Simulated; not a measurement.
**GaLiH2 (triplet): correlated methods under varied settings at a displaced geometry (v2)**

What do other methods and options give for GaLiH2 (triplet) at this geometry, and how long do they take?

Method: the settings change from run to run; program: unnamed code, Gaussian basis.

39 further runs of the same task are left out: 15 for a known fault of the program, 8 that didn't finish, 16 set aside as unsound or not needed. Runs told in other sessions of the task aren't counted.

## Step 1: The geometry

The geometry is a PBE0/def2-TZVP stationary point (not a proven minimum) with its atoms shifted at random (size 0.100 Å). No spin-orbit coupling is included. The filled d shell of Ga may be among the frozen orbitals whatever the setting's name suggests.

4 atoms, charge 0, spin multiplicity 3.

Atoms are counted from 1 here; the program's logs count them from 0.

Bond lengths: Ga1–Li2 2.339 Å, Ga1–H3 1.653 Å, Ga1–H4 1.572 Å, Li2–H3 1.887 Å, Li2–H4 1.838 Å. Angles: Li2–Ga1–H3 53.1°, Li2–Ga1–H4 51.6°, H3–Ga1–H4 101.1°, Ga1–Li2–H3 44.5°, Ga1–Li2–H4 42.1°, H3–Li2–H4 83.9°, Ga1–H3–Li2 82.4°, Ga1–H4–Li2 86.3°.

## Step 2: CCSD on ROHF/cc-pVDZ

Contents of in.yaml:

```yaml
crystal:
  periodic: [false, false, false]
  atoms:
    - {symbol: Ga, position_ang: [0.014809, 0.000586, 0.231201]}
    - {symbol: Li, position_ang: [-0.207030, 0.008958, -2.097246]}
    - {symbol: H, position_ang: [0.159077, -1.295787, -0.784462]}
    - {symbol: H, position_ang: [0.242185, 1.193588, -0.766249]}
basis:
  gaussian: {orbitals: cc-pVDZ, point_charges: [{charge: 0.50, position_ang: [3.889, 0.023, -0.652]}]}
magnetization: {spin_polarized: false, initial_magnetization: 2}
hamiltonian: {pseudopotentials: {relativity: scalar}}
correlation: {method: ccsd, electrons: outside_noble_gas}
accuracy: high
```

The run is started by

```bash
$ dft run in.yaml --threads 1 --pin off --events-out ev --progress --plain --max-ram 2393MiB
```

Log, shortened:

```text
Functional definition: HF
  name "HF"
  cite "Fock, Z. Phys. 61, 126 (1930) doi:10.1007/BF01340294"
  parent pbe
[...]
1118 factors; integrals over basis functions are off by at most 4.4e-9 eV
[...]
mean field -52975.55722642 eV, -1946.8158199484 hartree, gradient 3.8e-8 eV, S^2 2.000000; 1 other end points of the search recorded, 0 dependent functions left out
[...]
determinant -52975.55722642 eV, -1946.8158199484 hartree, with singles and doubles -52977.96075384 eV, -1946.9041479523 hartree
determinant -52973.89226055 eV, -1946.7546335815 hartree, with singles and doubles -52976.10184051 eV, -1946.8358341471 hartree
15 core orbitals not correlated: weight in the atoms' cores, before any rotation towards them, 0.998 or more for the frozen orbitals, at most 0.002 for the correlated occupied ones
reference -52975.55722642 eV, -1946.8158199484 hartree; 4, 2 occupied and 32, 34 virtual orbitals, 1118 factors
second order -1.82682791 eV of doubles, -0.02214192 eV of singles
cycle   1  -2.39330925 eV  change   -7.5e-2 eV  update   1.5e-2
[...]
cycle  22  -2.40011119 eV  change  -5.0e-11 eV  update  4.2e-10
Total energy: -52977.95733761 eV, -1946.9040224079 hartree
Relativity: scalar
```

Wall time 3 s (1 thread of AMD EPYC 9B14, shared host).

From the report: correlation -2.4001 eV; T1 0.022; largest double amplitude 0.03.

## Step 3: MP2 on UHF/6-31G

Contents of in.yaml:

```yaml
crystal:
  periodic: [false, false, false]
  atoms:
    - {symbol: Ga, position_ang: [0.014809, 0.000586, 0.231201]}
    - {symbol: Li, position_ang: [-0.207030, 0.008958, -2.097246]}
    - {symbol: H, position_ang: [0.159077, -1.295787, -0.784462]}
    - {symbol: H, position_ang: [0.242185, 1.193588, -0.766249]}
basis:
  gaussian: {orbitals: 6-31G}
magnetization: {spin_polarized: true, initial_magnetization: 2}
correlation: {method: mp2, electrons: valence}
accuracy: high
```

Same command.

Log:

```text
Functional definition: HF
  name "HF"
  cite "Fock, Z. Phys. 61, 126 (1930) doi:10.1007/BF01340294"
  parent pbe
  exchange = exact_x
  correlation = 0
767 factors; integrals over basis functions are off by at most 4.7e-9 eV
mean field evaluation 1: about -52556.9757 eV, gradient 6.0e0 eV
mean field evaluation 2: about -52557.0480 eV, gradient 6.0e0 eV
mean field evaluation 4: about -52557.7591 eV, gradient 1.5e0 eV
mean field evaluation 8: about -52557.8244 eV, gradient 2.8e-1 eV
mean field evaluation 16: about -52557.8292 eV, gradient 1.9e-8 eV
mean field -52557.82921915 eV, -1931.4645988277 hartree, gradient 4.3e-8 eV, S^2 2.005271; 0 other end points of the search recorded, 0 dependent functions left out
9 core orbitals not correlated: weight in the atoms' cores, before any rotation towards them, 1.000 or more for the frozen orbitals, at most 0.000 for the correlated occupied ones
reference -52557.82921915 eV, -1931.4645988277 hartree; 10, 8 occupied and 23, 25 virtual orbitals, 767 factors
second order -5.62734317 eV of doubles, -0.00000000 eV of singles
Total energy: -52563.45656232 eV, -1931.6713998749 hartree
```

Run time: 0.57 s. Hardware: 1 thread of AMD EPYC 9B14, shared host.

From the report: ⟨S²⟩ of the determinant 2.005 (pure triplet: 2.00).

## Step 4: CASSCF(6,5)/6-31G

in.yaml: that of step 3 with these lines changed.

```diff
@@ -8,5 +8,5 @@
 basis:
-  gaussian: {orbitals: 6-31G}
-magnetization: {spin_polarized: true, initial_magnetization: 2}
-correlation: {method: mp2, electrons: valence}
-accuracy: high
+  gaussian: {orbitals: 6-31G, fitting: {mean_field: def2-universal-jkfit}}
+magnetization: {spin_polarized: false, initial_magnetization: 2}
+correlation: {active_space: {window: {electrons: 6, orbitals: 5}}}
+output: {forces: true}
```

The command is unchanged.

Log, shortened:

```text
Functional definition: HF
  name "HF"
  cite "Fock, Z. Phys. 61, 126 (1930) doi:10.1007/BF01340294"
  parent pbe
[...]
353 factors; integrals over basis functions are off by at most 9.0e-2 eV
[...]
mean field -52557.79189150 eV, -1931.4632270619 hartree, gradient 1.8e-6 eV, S^2 2.000000; 0 other end points of the search recorded, 0 dependent functions left out
reference -52557.79189150 eV, -1931.4632270619 hartree; 19, 17 occupied and 23, 25 virtual orbitals, 353 factors
state -52558.19024095 eV, -1931.4778661341 hartree
[...]
Total energy: -52558.19024095 eV, -1931.4778661341 hartree
Atom 0 at     0.014809     0.000586     0.231201 Å, force    -0.133810    -0.534588     1.466568 eV/Å
Atom 1 at    -0.207030     0.008958    -2.097246 Å, force    -0.081735    -0.032127    -0.648978 eV/Å
Atom 2 at     0.159077    -1.295787    -0.784462 Å, force     0.039422    -0.268811    -0.198946 eV/Å
Atom 3 at     0.242185     1.193588    -0.766249 Å, force     0.176123     0.835526    -0.618644 eV/Å
Dipole moment:    -0.082591     0.019234    -1.094421 e Å
```

Run time: 0.9 s. Hardware: 1 thread of AMD EPYC 9B14, shared host.

From the report: 100 determinants; active occupations 2.00, 1.98, 1.00, 1.00, 0.02.

## Step 5: CCSD on ROHF/6-31G

in.yaml: that of step 4 with these lines changed.

```diff
@@ -8,5 +8,6 @@
 basis:
-  gaussian: {orbitals: 6-31G, fitting: {mean_field: def2-universal-jkfit}}
+  gaussian: {orbitals: 6-31G, point_charges: [{charge: 1.00, position_ang: [3.309, -0.158, 0.308]}]}
 magnetization: {spin_polarized: false, initial_magnetization: 2}
-correlation: {active_space: {window: {electrons: 6, orbitals: 5}}}
+correlation: {method: ccsd, electrons: all}
+scf: {omitted_lower_state_checks: [cluster_reference]}
 output: {forces: true}
```

Launched as before.

Log, shortened:

```text
Functional definition: HF
  name "HF"
  cite "Fock, Z. Phys. 61, 126 (1930) doi:10.1007/BF01340294"
  parent pbe
[...]
440 factors; integrals over basis functions are off by at most 6.1e-4 eV
[...]
mean field -52559.05110733 eV, -1931.5095023899 hartree, gradient 8.9e-6 eV, S^2 2.000000; 0 other end points of the search recorded, 0 dependent functions left out
reference -52559.05110733 eV, -1931.5095023899 hartree; 19, 17 occupied and 23, 25 virtual orbitals, 440 factors
second order -6.95702459 eV of doubles, -0.01619196 eV of singles
cycle   1  -6.36579431 eV  change    6.1e-1 eV  update   6.5e-2
[...]
cycle  13  -6.69165251 eV  change    2.9e-6 eV  update   1.1e-6
[...]
Total energy: -52565.74275984 eV, -1931.7554160838 hartree
Atom 0 at     0.014809     0.000586     0.231201 Å, force     1.078149    -0.733334     1.564113 eV/Å
Atom 1 at    -0.207030     0.008958    -2.097246 Å, force    -0.212235    -0.055683    -1.148076 eV/Å
Atom 2 at     0.159077    -1.295787    -0.784462 Å, force    -0.026472    -0.177039     0.012588 eV/Å
Atom 3 at     0.242185     1.193588    -0.766249 Å, force     0.116985     0.927804    -0.484672 eV/Å
Dipole moment:    -0.966834     0.078256    -1.361884 e Å
Checks for a lower state left out: cluster_reference
```

Wall time 7 s (1 thread of AMD EPYC 9B14, shared host).

From the report: correlation -6.6917 eV; T1 0.009; largest double amplitude 0.03.

## Step 6: BCCD on UHF/STO-3G

Contents of in.yaml:

```yaml
crystal:
  periodic: [false, false, false]
  atoms:
    - {symbol: Ga, position_ang: [0.014809, 0.000586, 0.231201]}
    - {symbol: Li, position_ang: [-0.207030, 0.008958, -2.097246]}
    - {symbol: H, position_ang: [0.159077, -1.295787, -0.784462]}
    - {symbol: H, position_ang: [0.242185, 1.193588, -0.766249]}
basis:
  gaussian: {orbitals: STO-3G}
magnetization: {spin_polarized: true, initial_magnetization: 2}
hamiltonian: {pseudopotentials: {relativity: scalar}}
correlation: {method: bccd, electrons: all}
output: {forces: true}
```

Same command.

Log, shortened:

```text
Functional definition: HF
  name "HF"
  cite "Fock, Z. Phys. 61, 126 (1930) doi:10.1007/BF01340294"
  parent pbe
[...]
262 factors; integrals over basis functions are off by at most 7.3e-4 eV
[...]
mean field -52358.85475302 eV, -1924.1524220672 hartree, gradient 1.5e-6 eV, S^2 2.006726; 24 other end points of the search recorded, 0 dependent functions left out
determinant -52358.85475302 eV, -1924.1524220672 hartree, with singles and doubles -52360.44092429 eV, -1924.2107127860 hartree
determinant -52358.84591187 eV, -1924.1520971607 hartree, with singles and doubles -52360.42968498 eV, -1924.2102997489 hartree
determinant -52358.78733863 eV, -1924.1499446338 hartree, with singles and doubles -52360.38947377 eV, -1924.2088220144 hartree
determinant -52358.68553647 eV, -1924.1462034734 hartree, with singles and doubles -52360.28596751 eV, -1924.2050182294 hartree
[...]
determinant -52358.68553647 eV, -1924.1462034734 hartree, with singles and doubles -52360.28835773 eV, -1924.2051060683 hartree
reference -52358.85475302 eV, -1924.1524220672 hartree; 19, 17 occupied and 6, 8 virtual orbitals, 262 factors
second order -1.12543517 eV of doubles, -0.00000000 eV of singles
cycle   1  -1.58821625 eV  change    3.2e-3 eV  update   1.1e-2
[...]
cycle 156  -1.58274754 eV  change   2.7e-10 eV  update   4.4e-9
[...]
the multipliers restart with 30 DIIS vectors
Total energy: -52360.43750057 eV, -1924.2105869666 hartree
Relativity: scalar
Atom 0 at     0.014809     0.000586     0.231201 Å, force    -0.520604    -0.619591     2.236332 eV/Å
Atom 1 at    -0.207030     0.008958    -2.097246 Å, force    -0.098065    -0.098849    -0.104637 eV/Å
Atom 2 at     0.159077    -1.295787    -0.784462 Å, force     0.235447     0.410895    -0.823526 eV/Å
Atom 3 at     0.242185     1.193588    -0.766249 Å, force     0.383222     0.307546    -1.308169 eV/Å
Dipole moment:    -0.018768     0.017548    -0.978200 e Å
```

It took 76 s on 1 thread of AMD EPYC 9B14, shared host.

From the report: ⟨S²⟩ of the determinant 2.007 (pure triplet: 2.00); correlation -1.5827 eV; largest double amplitude 0.06.

## Step 7: All runs side by side

Where basis and cores are those of an earlier FCI/6-31G run (-52559.2334 eV), and the records show the same count of frozen orbitals and kind of state, the miss against it is given; a blank cell means that this couldn't be shown.

```csv
level,correlated,functions,energy (eV),from FCI (meV),time
"CCSD on ROHF/cc-pVDZ (beside a point charge, relativity set)",outside noble gas,51,-52977.9573,,3 s
MP2 on UHF/6-31G,valence,42,-52563.4566,,0.57 s
"CASSCF(6,5)/6-31G",,42,-52558.1902,1043.2,0.9 s
CCSD on ROHF/6-31G (beside a point charge),all,42,-52565.7428,,7 s
BCCD on UHF/STO-3G (relativity set),all,25,-52360.4375,,76 s
```

## Step 8: Outcome

| quantity | value |
| --- | --- |
| runs | 5 |
| quickest | MP2 on UHF/6-31G, 0.57 s |
| slowest | BCCD on UHF/STO-3G (relativity set), 76 s |

**Reading.** Total energies in different bases, with other cores or another treatment of relativity can't be set against each other. «valence» and «outside noble gas» are the program's key words; the logs give how many orbitals each freezes, and for Ga to Kr the 3d shell needn't follow the word's plain sense. BCCD on UHF/STO-3G (relativity set) took 133 times as long as MP2 on UHF/6-31G; the jobs differ in more than the method. Hartree-Fock, CASSCF and CASCI lack dynamic correlation by design.
